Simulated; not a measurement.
**GeH2+ (quartet): one geometry, many settings**

What do other methods and options give for GeH2+ (quartet) at this geometry, and how long do they take?

The runs use an electronic-structure code, Gaussian basis; the settings change from run to run.

28 further runs of the same task are left out: 2 for a mislabelled method, 10 that didn't finish, 16 set aside as unsound or not needed.

### 1 The system

The geometry is a PBE0/def2-TZVP stationary point (not a proven minimum) of the parent state, kept for this charge and spin. No spin-orbit coupling is included. The filled d shell of Ge may be among the frozen orbitals whatever the setting's name suggests; the logs give the count.

3 atoms, charge 1, spin multiplicity 4.

Atoms are counted from 1 here; the program's logs count them from 0.

Bond lengths: Ge1–H2 1.541 Å, Ge1–H3 1.541 Å. Angles: H2–Ge1–H3 120.0°.

Coordinates:

```xyz
3
GeH2
Ge    0.0000   -0.0208    0.0000
H     0.0000    0.7490   -1.3344
H     0.0000    0.7490    1.3344
```

### 2 CCSD on UHF/def2-SVP

Input file in.yaml:

```yaml
crystal:
  periodic: [false, false, false]
  atoms:
    - {symbol: Ge, position_ang: [0.000000, -0.020787, 0.000000]}
    - {symbol: H, position_ang: [0.000000, 0.749032, -1.334401]}
    - {symbol: H, position_ang: [0.000000, 0.749032, 1.334401]}
basis:
  gaussian: {orbitals: def2-SVP, fitting: {mean_field: def2-universal-jkfit}}
total_charge: 1
magnetization: {spin_polarized: true, initial_magnetization: 3}
correlation: {method: ccsd, electrons: outside_noble_gas}
accuracy: high
scf: {lower_state_search: off}
```

On the command line:

```
$ dft run in.yaml --threads 1 --pin off --events-out ev --progress --plain --max-ram 2393MiB
```

What it wrote:

```text
Functional definition: HF
  name "HF"
  cite "Fock, Z. Phys. 61, 126 (1930) doi:10.1007/BF01340294"
  parent pbe
  exchange = exact_x
  correlation = 0
these checks for a lower state are left out or cut short: stability, starts, cluster_reference, orbital_swaps, neighbouring_geometries, increment
302 factors; integrals over basis functions are off by at most 3.8e-1 eV
mean field evaluation 1: about -56483.9047 eV, gradient 7.3e0 eV
mean field evaluation 2: about -56484.3903 eV, gradient 3.4e0 eV
mean field evaluation 4: about -56484.5190 eV, gradient 5.0e-1 eV
mean field evaluation 8: about -56484.5254 eV, gradient 1.7e-8 eV
mean field -56484.52540760 eV, -2075.7680221428 hartree, gradient 1.7e-8 eV, S^2 3.781659; 0 other end points of the search recorded, 0 dependent functions left out
14 core orbitals not correlated: weight in the atoms' cores, before any rotation towards them, 0.999 or more for the frozen orbitals, at most 0.001 for the correlated occupied ones
reference -56484.52540760 eV, -2075.7680221428 hartree; 4, 1 occupied and 24, 27 virtual orbitals, 302 factors
second order -1.34442211 eV of doubles, -0.00000000 eV of singles
cycle   1  -1.67039367 eV  change   -3.3e-1 eV  update   5.6e-2
cycle   2  -1.85329431 eV  change   -1.8e-1 eV  update   2.8e-2
cycle   3  -1.87134257 eV  change   -1.8e-2 eV  update   9.1e-3
cycle   4  -1.87733266 eV  change   -6.0e-3 eV  update   2.6e-3
cycle   5  -1.87619641 eV  change    1.1e-3 eV  update   8.4e-4
cycle   6  -1.87647199 eV  change   -2.8e-4 eV  update   2.7e-4
cycle   7  -1.87658762 eV  change   -1.2e-4 eV  update   7.1e-5
cycle   8  -1.87651787 eV  change    7.0e-5 eV  update   2.2e-5
cycle   9  -1.87654150 eV  change   -2.4e-5 eV  update   7.9e-6
cycle  10  -1.87653585 eV  change    5.6e-6 eV  update   2.1e-6
cycle  11  -1.87653621 eV  change   -3.6e-7 eV  update   5.7e-7
cycle  12  -1.87653605 eV  change    1.6e-7 eV  update   1.8e-7
cycle  13  -1.87653615 eV  change   -1.0e-7 eV  update   6.7e-8
cycle  14  -1.87653611 eV  change    4.5e-8 eV  update   2.7e-8
cycle  15  -1.87653616 eV  change   -4.6e-8 eV  update   2.4e-8
cycle  16  -1.87653613 eV  change    2.3e-8 eV  update   4.4e-8
cycle  17  -1.87653616 eV  change   -2.6e-8 eV  update   1.8e-8
cycle  18  -1.87653616 eV  change   -4.3e-9 eV  update   7.3e-9
cycle  19  -1.87653616 eV  change    3.0e-9 eV  update   3.6e-9
cycle  20  -1.87653615 eV  change    5.2e-9 eV  update   2.4e-9
cycle  21  -1.87653615 eV  change    2.2e-9 eV  update  8.4e-10
cycle  22  -1.87653615 eV  change   1.8e-10 eV  update  1.5e-10
Total energy: -56486.40194375 eV, -2075.8369835744 hartree
Checks for a lower state left out: stability, starts, cluster_reference, orbital_swaps, neighbouring_geometries, increment
```

Run time: 0.36 s. Hardware: 1 thread of Intel Xeon Platinum 8375C at 2.90GHz, shared host.

From the report: ⟨S²⟩ of the determinant 3.782 (pure quartet: 3.75); correlation -1.8765 eV; T1 0.023; largest double amplitude 0.10.

### 3 NEVPT4(SD)(5,7)/cc-pVDZ

Input file in.yaml:

```yaml
crystal:
  periodic: [false, false, false]
  atoms:
    - {symbol: Ge, position_ang: [0.000000, -0.020787, 0.000000]}
    - {symbol: H, position_ang: [0.000000, 0.749032, -1.334401]}
    - {symbol: H, position_ang: [0.000000, 0.749032, 1.334401]}
basis:
  gaussian: {orbitals: cc-pVDZ, fitting: {mean_field: def2-universal-jkfit}}
total_charge: 1
magnetization: {spin_polarized: false, initial_magnetization: 3}
correlation: {method: fic_nevpt4_sd, electrons: outside_noble_gas, active_space: {window: {electrons: 5, orbitals: 7}}}
```

Launched as before.

What it wrote:

```text
Functional definition: HF
  name "HF"
  cite "Fock, Z. Phys. 61, 126 (1930) doi:10.1007/BF01340294"
  parent pbe
  exchange = exact_x
  correlation = 0
302 factors; integrals over basis functions are off by at most 3.9e-1 eV
mean field evaluation 1: about -56490.0716 eV, gradient 7.3e0 eV
mean field evaluation 2: about -56490.5725 eV, gradient 1.4e0 eV
mean field evaluation 4: about -56490.5990 eV, gradient 8.8e-2 eV
mean field evaluation 8: about -56490.3232 eV, gradient 2.3e0 eV
mean field evaluation 16: about -56490.5851 eV, gradient 2.8e-1 eV
mean field -56490.59913972 eV, -2075.9912276813 hartree, gradient 6.0e-7 eV, S^2 3.750000; 2 other end points of the search recorded, 0 dependent functions left out
reference -56490.59913972 eV, -2075.9912276813 hartree; 18, 15 occupied and 19, 22 virtual orbitals, 302 factors
state -56491.85293702 eV, -2076.0373038823 hartree
state -56491.85293702 eV, -2076.0373038823 hartree; corrected -56492.73373180 eV, -2076.0696724934 hartree
Total energy: -56492.73373180 eV, -2076.0696724934 hartree
```

It took 1.4 s on 1 thread of Intel Xeon Platinum 8375C at 2.90GHz, shared host.

From the report: 65 determinants; active occupations 1.94, 1.02, 0.99, 0.99, 0.03, 0.02, 0.01.

### 4 CCSD(T) on UHF/cc-pVDZ

Input file in.yaml:

```yaml
crystal:
  periodic: [false, false, false]
  atoms:
    - {symbol: Ge, position_ang: [0.000000, -0.020787, 0.000000]}
    - {symbol: H, position_ang: [0.000000, 0.749032, -1.334401]}
    - {symbol: H, position_ang: [0.000000, 0.749032, 1.334401]}
basis:
  gaussian: {orbitals: cc-pVDZ}
total_charge: 1
magnetization: {spin_polarized: true, initial_magnetization: 3}
correlation: {method: ccsd_t, electrons: outside_noble_gas}
accuracy: high
```

Same command.

What it wrote:

```text
Functional definition: HF
  name "HF"
  cite "Fock, Z. Phys. 61, 126 (1930) doi:10.1007/BF01340294"
  parent pbe
  exchange = exact_x
  correlation = 0
721 factors; integrals over basis functions are off by at most 4.4e-9 eV
mean field evaluation 1: about -56490.2371 eV, gradient 6.8e0 eV
mean field evaluation 2: about -56490.2482 eV, gradient 6.8e0 eV
mean field evaluation 4: about -56490.8439 eV, gradient 9.9e-1 eV
mean field evaluation 8: about -56490.8664 eV, gradient 8.8e-3 eV
mean field evaluation 16: about -56490.7254 eV, gradient 2.6e0 eV
mean field -56490.86639354 eV, -2076.0010490780 hartree, gradient 1.5e-8 eV, S^2 3.781673; 2 other end points of the search recorded, 0 dependent functions left out
14 core orbitals not correlated: weight in the atoms' cores, before any rotation towards them, 0.999 or more for the frozen orbitals, at most 0.001 for the correlated occupied ones
reference -56490.86639354 eV, -2076.0010490780 hartree; 4, 1 occupied and 19, 22 virtual orbitals, 721 factors
second order -1.32029186 eV of doubles, -0.00000000 eV of singles
cycle   1  -1.64857559 eV  change   -3.3e-1 eV  update   5.6e-2
cycle   2  -1.83152817 eV  change   -1.8e-1 eV  update   2.8e-2
cycle   3  -1.84987620 eV  change   -1.8e-2 eV  update   9.2e-3
cycle   4  -1.85597638 eV  change   -6.1e-3 eV  update   2.6e-3
cycle   5  -1.85479328 eV  change    1.2e-3 eV  update   8.3e-4
cycle   6  -1.85506977 eV  change   -2.8e-4 eV  update   2.7e-4
cycle   7  -1.85518765 eV  change   -1.2e-4 eV  update   7.1e-5
cycle   8  -1.85511650 eV  change    7.1e-5 eV  update   2.2e-5
cycle   9  -1.85514060 eV  change   -2.4e-5 eV  update   8.1e-6
cycle  10  -1.85513460 eV  change    6.0e-6 eV  update   2.1e-6
cycle  11  -1.85513467 eV  change   -6.2e-8 eV  update   5.8e-7
cycle  12  -1.85513455 eV  change    1.2e-7 eV  update   1.7e-7
cycle  13  -1.85513470 eV  change   -1.5e-7 eV  update   8.0e-8
cycle  14  -1.85513462 eV  change    7.8e-8 eV  update   3.0e-8
cycle  15  -1.85513467 eV  change   -4.4e-8 eV  update   2.0e-8
cycle  16  -1.85513468 eV  change   -1.4e-8 eV  update   7.0e-8
cycle  17  -1.85513465 eV  change    3.2e-8 eV  update   2.7e-8
cycle  18  -1.85513464 eV  change    7.7e-9 eV  update   8.0e-9
cycle  19  -1.85513464 eV  change   -1.9e-9 eV  update   2.3e-9
cycle  20  -1.85513465 eV  change   -1.3e-9 eV  update  7.5e-10
cycle  21  -1.85513465 eV  change  -5.4e-10 eV  update  2.6e-10
cycle  22  -1.85513465 eV  change  -1.7e-10 eV  update  8.6e-11
perturbative correction -0.04008315 eV, -0.0014730286 hartree
Total energy: -56492.76161133 eV, -2076.0706970474 hartree
```

It took 1 s on 1 thread of Intel Xeon Platinum 8375C at 2.90GHz, shared host.

From the report: ⟨S²⟩ of the determinant 3.782 (pure quartet: 3.75); correlation -1.8952 eV; T1 0.023; largest double amplitude 0.10.

### 5 CASCI(3,8)/cc-pVDZ

Changes to in.yaml since step 4:

```diff
@@ -9,4 +9,4 @@
 total_charge: 1
-magnetization: {spin_polarized: true, initial_magnetization: 3}
-correlation: {method: ccsd_t, electrons: outside_noble_gas}
-accuracy: high
+magnetization: {spin_polarized: false, initial_magnetization: 3}
+correlation: {active_space: {window: {electrons: 3, orbitals: 8}, fixed_orbitals: true}}
+scf: {lower_state_search: full}
```

Launched as before.

What it wrote:

```text
Functional definition: HF
  name "HF"
  cite "Fock, Z. Phys. 61, 126 (1930) doi:10.1007/BF01340294"
  parent pbe
  exchange = exact_x
  correlation = 0
413 factors; integrals over basis functions are off by at most 1.2e-3 eV
mean field evaluation 1: about -56490.0683 eV, gradient 7.3e0 eV
mean field evaluation 2: about -56490.0726 eV, gradient 7.3e0 eV
mean field evaluation 4: about -56490.5994 eV, gradient 3.4e-1 eV
mean field evaluation 8: about -56490.6008 eV, gradient 3.8e-5 eV
mean field evaluation 16: about -56490.5976 eV, gradient 9.6e-2 eV
mean field evaluation 32: about -56490.5889 eV, gradient 5.4e-1 eV
mean field evaluation 64: about -56490.5900 eV, gradient 3.5e-1 eV
mean field -56490.60081241 eV, -2075.9912891515 hartree, gradient 1.3e-6 eV, S^2 3.750000; 7 other end points of the search recorded, 0 dependent functions left out
reference -56490.60081241 eV, -2075.9912891515 hartree; 18, 15 occupied and 19, 22 virtual orbitals, 413 factors
state -56490.61863253 eV, -2075.9919440288 hartree
Total energy: -56490.61863253 eV, -2075.9919440288 hartree
```

Wall time 0.66 s (1 thread of Intel Xeon Platinum 8375C at 2.90GHz, shared host).

From the report: 12 determinants; active occupations 1.00, 1.00, 1.00, 0.00, 0.00, 0.00, 0.00, 0.00.

### 6 NEVPT2(3,8)/def2-SVP

Input file in.yaml:

```yaml
crystal:
  periodic: [false, false, false]
  atoms:
    - {symbol: Ge, position_ang: [0.000000, -0.020787, 0.000000]}
    - {symbol: H, position_ang: [0.000000, 0.749032, -1.334401]}
    - {symbol: H, position_ang: [0.000000, 0.749032, 1.334401]}
basis:
  gaussian: {orbitals: def2-SVP}
total_charge: 1
magnetization: {spin_polarized: false, initial_magnetization: 3}
correlation: {method: sc_nevpt2, electrons: outside_noble_gas, active_space: {window: {electrons: 3, orbitals: 8}}}
scf: {lower_state_search: off}
```

The command is unchanged.

What it wrote:

```text
Functional definition: HF
  name "HF"
  cite "Fock, Z. Phys. 61, 126 (1930) doi:10.1007/BF01340294"
  parent pbe
  exchange = exact_x
  correlation = 0
these checks for a lower state are left out or cut short: stability, starts, cluster_reference, orbital_swaps, neighbouring_geometries, increment
420 factors; integrals over basis functions are off by at most 1.3e-3 eV
mean field evaluation 1: about -56483.7310 eV, gradient 8.0e0 eV
mean field evaluation 2: about -56483.7323 eV, gradient 8.0e0 eV
mean field evaluation 4: about -56484.2564 eV, gradient 9.9e-1 eV
mean field evaluation 8: about -56484.2609 eV, gradient 7.9e-5 eV
mean field -56484.26087894 eV, -2075.7583008940 hartree, gradient 1.2e-6 eV, S^2 3.750000; 0 other end points of the search recorded, 0 dependent functions left out
reference -56484.26087894 eV, -2075.7583008940 hartree; 18, 15 occupied and 24, 27 virtual orbitals, 420 factors
state -56484.51244650 eV, -2075.7675458312 hartree
state -56484.51244650 eV, -2075.7675458312 hartree; corrected -56485.96320099 eV, -2075.8208600752 hartree
Total energy: -56485.96320099 eV, -2075.8208600752 hartree
Checks for a lower state left out: stability, starts, cluster_reference, orbital_swaps, neighbouring_geometries, increment
```

Run time: 0.96 s. Hardware: 1 thread of Intel Xeon Platinum 8375C at 2.90GHz, shared host.

From the report: 17 determinants; active occupations 1.00, 0.99, 0.99, 0.00, 0.00, 0.00, 0.00, 0.00.

(Part 1 of 2 ends here.)
